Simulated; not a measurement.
# C4H10BN: one molecule under many settings

Aim: run C4H10BN under a spread of inputs, and see what each costs and gives.

Computed with an electronic-structure code, Gaussian basis. Level: the settings change from run to run.

**1. The geometry**

An earlier PBE0-D4 in a triple-zeta def2 set relaxation fixed the geometry.

16 atoms, charge 0, spin multiplicity 1.

Atoms are counted from 1 here; the program's logs count them from 0.

Bond lengths: B1–N2 1.399 Å, B1–H7 1.195 Å, B1–H8 1.195 Å, N2–C3 1.396 Å, N2–C5 1.458 Å, C3–C4 1.330 Å, C3–H9 1.084 Å, C4–H10 1.081 Å, C4–H11 1.082 Å, C5–C6 1.518 Å, C5–H12 1.090 Å, C5–H13 1.094 Å, C6–H14 1.092 Å, C6–H15 1.091 Å, C6–H16 1.092 Å. Angles: N2–B1–H7 118.8°, N2–B1–H8 118.8°, H7–B1–H8 122.4°, B1–N2–C3 120.8°, B1–N2–C5 121.5°, C3–N2–C5 117.7°, N2–C3–C4 127.4°, N2–C3–H9 112.5°, C4–C3–H9 120.1°, C3–C4–H10 119.1°, C3–C4–H11 123.7°, H10–C4–H11 117.2°, N2–C5–C6 112.9°, N2–C5–H12 107.2°, N2–C5–H13 108.7°, C6–C5–H12 109.9°, C6–C5–H13 110.8°, H12–C5–H13 107.1° and more.

**2. PBE0-DH/x2c-TZVPPall**

Set apart from the defaults: charge -1, multiplicity 2, finite nuclei, the search for lower states set to off.

in.yaml

```yaml
crystal:
  periodic: [false, false, false]
  atoms:
    - {symbol: B, position_ang: [-0.063369, 0.287608, -2.078928]}
    - {symbol: N, position_ang: [0.036698, -0.167416, -0.759986]}
    - {symbol: C, position_ang: [-0.754089, -1.224652, -0.306196]}
    - {symbol: C, position_ang: [-0.751502, -1.774191, 0.905425]}
    - {symbol: C, position_ang: [0.952871, 0.450977, 0.191182]}
    - {symbol: C, position_ang: [0.263647, 1.427561, 1.127432]}
    - {symbol: H, position_ang: [-0.849181, -0.236929, -2.811310]}
    - {symbol: H, position_ang: [0.641174, 1.185884, -2.433760]}
    - {symbol: H, position_ang: [-1.419135, -1.604249, -1.073929]}
    - {symbol: H, position_ang: [-1.413008, -2.605134, 1.107878]}
    - {symbol: H, position_ang: [-0.118488, -1.437151, 1.715446]}
    - {symbol: H, position_ang: [1.717519, 0.969566, -0.387406]}
    - {symbol: H, position_ang: [1.457641, -0.338000, 0.756875]}
    - {symbol: H, position_ang: [0.980080, 1.832169, 1.846014]}
    - {symbol: H, position_ang: [-0.544570, 0.950524, 1.683217]}
    - {symbol: H, position_ang: [-0.159286, 2.260834, 0.562346]}
basis:
  gaussian: {orbitals: x2c-TZVPPall, nuclear_model: gaussian}
total_charge: -1
magnetization: {spin_polarized: true, initial_magnetization: 1}
hamiltonian: {xc: {name: PBE0-DH}}
scf: {lower_state_search: off}
```

Launch:

```sh
$ dft run in.yaml --threads 4 --pin off --events-out ev --progress --plain --max-ram 11315MiB
```

Log:

```text
Functional definition: PBE0-DH
  name "PBE0-DH"
  cite "Brémond & Adamo, J. Chem. Phys. 135, 024106 (2011) doi:10.1063/1.3604569"
  cite "Perdew, Burke & Ernzerhof, Phys. Rev. Lett. 77, 3865 (1996) doi:10.1103/PhysRevLett.77.3865"
  parameter a = 1/2
  parameter c = 1/8
  exchange = (1 - a)*pbe_x + a*exact_x
  correlation = (1 - c)*pbe_c + c*(mp2_os + mp2_ss)
these checks for a lower state are left out or cut short: stability, starts, cluster_reference, orbital_swaps, neighbouring_geometries, increment
1909 factors; integrals over basis functions are off by at most 1.3e-3 eV
mean field evaluation 1: about -6464.8435 eV, gradient 2.9e1 eV
mean field evaluation 2: about -6465.0031 eV, gradient 2.9e1 eV
mean field evaluation 4: about -6469.3675 eV, gradient 3.2e0 eV
mean field evaluation 8: about -6469.4581 eV, gradient 4.8e-1 eV
mean field evaluation 16: about -6469.4676 eV, gradient 1.3e-2 eV
mean field evaluation 32: about -6469.4676 eV, gradient 8.4e-6 eV
mean field -6469.46762384 eV, -237.7485500134 hartree, gradient 8.4e-6 eV, S^2 0.760373; 0 other end points of the search recorded, 0 dependent functions left out
6 core orbitals not correlated: weight in the atoms' cores, before any rotation towards them, 1.000 or more for the frozen orbitals, at most 0.000 for the correlated occupied ones
reference -6469.46765043 eV, -237.7485509907 hartree; 18, 17 occupied and 302, 303 virtual orbitals, 1909 factors
second order -34.16173245 eV of doubles, -0.00000000 eV of singles
Total energy: -6473.73786699 eV, -237.9054785547 hartree
Relativity: scalar
Checks for a lower state left out: stability, starts, cluster_reference, orbital_swaps, neighbouring_geometries, increment
```

It took 16 s on 4 threads of Arm Neoverse V1, shared host; peak memory 1.2 GiB.

⟨S²⟩ 0.760.

**3. revPBE/aug-pcseg-2**

Options: finite nuclei, the search for lower states set to off.

in.yaml, as its differences from that of step 2:

```diff
@@ -20,6 +20,5 @@
 basis:
-  gaussian: {orbitals: x2c-TZVPPall, nuclear_model: gaussian}
-total_charge: -1
-magnetization: {spin_polarized: true, initial_magnetization: 1}
-hamiltonian: {xc: {name: PBE0-DH}}
+  gaussian: {orbitals: aug-pcseg-2, nuclear_model: gaussian}
+hamiltonian: {xc: {name: revPBE}}
 scf: {lower_state_search: off}
+output: {forces: true}
```

Same command.

Log:

```text
Functional definition: revPBE
  name "revPBE"
  cite "Zhang & Yang, Phys. Rev. Lett. 80, 890 (1998) doi:10.1103/PhysRevLett.80.890"
  cite "Perdew, Burke & Ernzerhof, Phys. Rev. Lett. 77, 3865 (1996) doi:10.1103/PhysRevLett.77.3865"
  parameter kappa = 1.245
  parameter beta = 0.06672455060314922
  exchange = pbe_x(kappa = kappa, mu = beta*pi^2/3)
  correlation = pbe_c(beta = beta)
these checks for a lower state are left out or cut short: stability, starts, cluster_reference, orbital_swaps, neighbouring_geometries, increment
1806 factors; their error is unknown
mean field evaluation 1: about -6458.7848 eV, gradient 8.9e1 eV
mean field evaluation 2: about -6405.4333 eV, gradient 1.6e2 eV
mean field evaluation 4: about -6477.2106 eV, gradient 2.0e1 eV
mean field evaluation 8: about -6478.0530 eV, gradient 1.9e-1 eV
mean field evaluation 16: about -6477.9634 eV, gradient 1.0e-3 eV
mean field -6477.96343930 eV, -238.0607654730 hartree, gradient 9.2e-7 eV, S^2 0.000000; 0 other end points of the search recorded, 0 dependent functions left out
the calculation of the forces begins
reference -6477.96353830 eV, -238.0607691111 hartree; 23, 23 occupied and 483, 483 virtual orbitals, 1806 factors
Total energy: -6477.96353830 eV, -238.0607691111 hartree
Atom 0 at    -0.063369     0.287608    -2.078928 Å, force    -0.022225     0.169605    -0.490595 eV/Å
Atom 1 at     0.036698    -0.167416    -0.759986 Å, force    -0.000600    -0.014318    -0.110655 eV/Å
Atom 2 at    -0.754089    -1.224652    -0.306196 Å, force    -0.219536    -0.077671    -0.377108 eV/Å
Atom 3 at    -0.751502    -1.774191     0.905425 Å, force    -0.022265    -0.302466     0.560245 eV/Å
Atom 4 at     0.952871     0.450977     0.191182 Å, force     0.333025     0.064064     0.121593 eV/Å
Atom 5 at     0.263647     1.427561     1.127432 Å, force    -0.081717     0.161984     0.155499 eV/Å
Atom 6 at    -0.849181    -0.236929    -2.811310 Å, force    -0.095712    -0.051646    -0.109590 eV/Å
Atom 7 at     0.641174     1.185884    -2.433760 Å, force     0.082127     0.114448    -0.069116 eV/Å
Atom 8 at    -1.419135    -1.604249    -1.073929 Å, force    -0.151348    -0.086855    -0.169743 eV/Å
Atom 9 at    -1.413008    -2.605134     1.107878 Å, force    -0.145545    -0.199576     0.072931 eV/Å
Atom 10 at    -0.118488    -1.437151     1.715446 Å, force     0.108126     0.023626     0.198069 eV/Å
Atom 11 at     1.717519     0.969566    -0.387406 Å, force     0.184089     0.105304    -0.110354 eV/Å
Atom 12 at     1.457641    -0.338000     0.756875 Å, force     0.140109    -0.151432     0.120553 eV/Å
Atom 13 at     0.980080     1.832169     1.846014 Å, force     0.146254     0.102545     0.167696 eV/Å
Atom 14 at    -0.544570     0.950524     1.683217 Å, force    -0.161444    -0.054127     0.136808 eV/Å
Atom 15 at    -0.159286     2.260834     0.562346 Å, force    -0.093336     0.196516    -0.096234 eV/Å
Dipole moment:     0.097814     0.032553     0.278452 e Å
Checks for a lower state left out: stability, starts, cluster_reference, orbital_swaps, neighbouring_geometries, increment
```

Wall time 8.5 s (4 threads of Arm Neoverse V1, shared host); peak memory 0.87 GiB.

Largest force 0.637 eV/Å, dipole 1.43 D.

**4. B3LYP5/def2-mTZVPP**

Options: charge +1, multiplicity 2, atoms shaken by 0.15 Å, the search for lower states set to off.

in.yaml

```yaml
crystal:
  periodic: [false, false, false]
  atoms:
    - {symbol: B, position_ang: [-0.125073, 0.430616, -2.168936]}
    - {symbol: N, position_ang: [0.180499, -0.195284, -0.554784]}
    - {symbol: C, position_ang: [-0.804641, -1.107515, -0.418608]}
    - {symbol: C, position_ang: [-0.723341, -1.778439, 0.693624]}
    - {symbol: C, position_ang: [0.832565, 0.691875, 0.067619]}
    - {symbol: C, position_ang: [0.207669, 0.897011, 0.969092]}
    - {symbol: H, position_ang: [-0.761367, -0.044742, -2.707827]}
    - {symbol: H, position_ang: [0.679027, 1.138771, -2.370741]}
    - {symbol: H, position_ang: [-1.326557, -1.811386, -1.134219]}
    - {symbol: H, position_ang: [-1.178890, -2.537135, 1.141061]}
    - {symbol: H, position_ang: [-0.241727, -1.618001, 1.632038]}
    - {symbol: H, position_ang: [1.862176, 1.356888, -0.093348]}
    - {symbol: H, position_ang: [1.380133, -0.246542, 0.873874]}
    - {symbol: H, position_ang: [0.883377, 1.797612, 2.063651]}
    - {symbol: H, position_ang: [-0.571330, 0.870237, 1.754701]}
    - {symbol: H, position_ang: [-0.169832, 2.132974, 0.339270]}
basis:
  gaussian: {orbitals: def2-mTZVPP}
total_charge: 1
magnetization: {spin_polarized: true, initial_magnetization: 1}
hamiltonian: {xc: {name: B3LYP5}}
scf: {lower_state_search: off}
```

The command is unchanged.

Log, shortened:

```text
Functional definition: B3LYP5
  name "B3LYP5"
  cite "Stephens, Devlin, Chabalowski & Frisch, J. Phys. Chem. 98, 11623 (1994) doi:10.1021/j100096a001"
  cite "Becke, Phys. Rev. A 38, 3098 (1988) doi:10.1103/PhysRevA.38.3098"
  cite "Lee, Yang & Parr, Phys. Rev. B 37, 785 (1988) doi:10.1103/PhysRevB.37.785"
  cite "Vosko, Wilk & Nusair, Can. J. Phys. 58, 1200 (1980) doi:10.1139/p80-159"
[...]
1644 factors; their error is unknown
[...]
mean field -6450.73892786 eV, -237.0602831309 hartree, gradient 4.0e-6 eV, S^2 0.768764; 0 other end points of the search recorded, 0 dependent functions left out
reference -6450.73920587 eV, -237.0602933477 hartree; 23, 22 occupied and 146, 147 virtual orbitals, 1644 factors
Total energy: -6450.73920587 eV, -237.0602933477 hartree
Checks for a lower state left out: stability, starts, cluster_reference, orbital_swaps, neighbouring_geometries, increment
```

Wall time 3.7 s (4 threads of Arm Neoverse V1, shared host).

⟨S²⟩ 0.769.

**5. BHLYP/STO-3G**

Set apart from the defaults: charge -1, multiplicity 2, restricted open-shell orbitals, a grid of angular degree 11, finite nuclei.

in.yaml

```yaml
crystal:
  periodic: [false, false, false]
  atoms:
    - {symbol: B, position_ang: [-0.063369, 0.287608, -2.078928]}
    - {symbol: N, position_ang: [0.036698, -0.167416, -0.759986]}
    - {symbol: C, position_ang: [-0.754089, -1.224652, -0.306196]}
    - {symbol: C, position_ang: [-0.751502, -1.774191, 0.905425]}
    - {symbol: C, position_ang: [0.952871, 0.450977, 0.191182]}
    - {symbol: C, position_ang: [0.263647, 1.427561, 1.127432]}
    - {symbol: H, position_ang: [-0.849181, -0.236929, -2.811310]}
    - {symbol: H, position_ang: [0.641174, 1.185884, -2.433760]}
    - {symbol: H, position_ang: [-1.419135, -1.604249, -1.073929]}
    - {symbol: H, position_ang: [-1.413008, -2.605134, 1.107878]}
    - {symbol: H, position_ang: [-0.118488, -1.437151, 1.715446]}
    - {symbol: H, position_ang: [1.717519, 0.969566, -0.387406]}
    - {symbol: H, position_ang: [1.457641, -0.338000, 0.756875]}
    - {symbol: H, position_ang: [0.980080, 1.832169, 1.846014]}
    - {symbol: H, position_ang: [-0.544570, 0.950524, 1.683217]}
    - {symbol: H, position_ang: [-0.159286, 2.260834, 0.562346]}
basis:
  gaussian: {orbitals: STO-3G, final_grid: {core_spheres: 5, valence_spheres: 4, degree: 11}, nuclear_model: gaussian}
total_charge: -1
magnetization: {spin_polarized: false, initial_magnetization: 1}
hamiltonian: {xc: {name: BHLYP}}
output: {forces: true}
```

Same command.

Log, shortened:

```text
Functional definition: BHLYP
  name "BHLYP"
  cite "Becke, J. Chem. Phys. 98, 1372 (1993) doi:10.1063/1.464304"
  cite "Becke, Phys. Rev. A 38, 3098 (1988) doi:10.1103/PhysRevA.38.3098"
  cite "Lee, Yang & Parr, Phys. Rev. B 37, 785 (1988) doi:10.1103/PhysRevB.37.785"
[...]
560 factors; integrals over basis functions are off by at most 5.6e-5 eV
[...]
mean field -6389.04512218 eV, -234.7930775898 hartree, gradient 2.3e-5 eV, S^2 0.750000; 0 other end points of the search recorded, 0 dependent functions left out
[...]
reference -6389.04550583 eV, -234.7930916888 hartree; 24, 23 occupied and 16, 17 virtual orbitals, 560 factors
Total energy: -6389.04550583 eV, -234.7930916888 hartree
Atom 0 at    -0.063369     0.287608    -2.078928 Å, force     0.048696     1.772978    -3.641454 eV/Å
Atom 1 at     0.036698    -0.167416    -0.759986 Å, force    -0.884615    -1.484216     0.961228 eV/Å
[...]
Atom 6 at    -0.849181    -0.236929    -2.811310 Å, force     0.745358     0.539687     0.597745 eV/Å
Atom 7 at     0.641174     1.185884    -2.433760 Å, force    -0.612385    -0.763543     0.222504 eV/Å
Atom 8 at    -1.419135    -1.604249    -1.073929 Å, force    -0.000660    -0.021240    -0.131062 eV/Å
Atom 9 at    -1.413008    -2.605134     1.107878 Å, force     0.090237     0.000266     0.138406 eV/Å
Atom 10 at    -0.118488    -1.437151     1.715446 Å, force    -0.234028    -0.167136    -0.084976 eV/Å
Atom 11 at     1.717519     0.969566    -0.387406 Å, force     0.090989     0.310007    -0.065754 eV/Å
Atom 12 at     1.457641    -0.338000     0.756875 Å, force     0.239456     0.068775     0.439891 eV/Å
Atom 13 at     0.980080     1.832169     1.846014 Å, force    -0.045168     0.105432     0.113042 eV/Å
Atom 14 at    -0.544570     0.950524     1.683217 Å, force     0.036379    -0.173123    -0.096856 eV/Å
Atom 15 at    -0.159286     2.260834     0.562346 Å, force    -0.002819    -0.109429    -0.074143 eV/Å
Dipole moment:     0.328204     0.322477     1.016973 e Å
```

Run time: 0.65 s. Hardware: 4 threads of Arm Neoverse V1, shared host.

Largest force 4.050 eV/Å.

(Continued in part 2 of 2.)
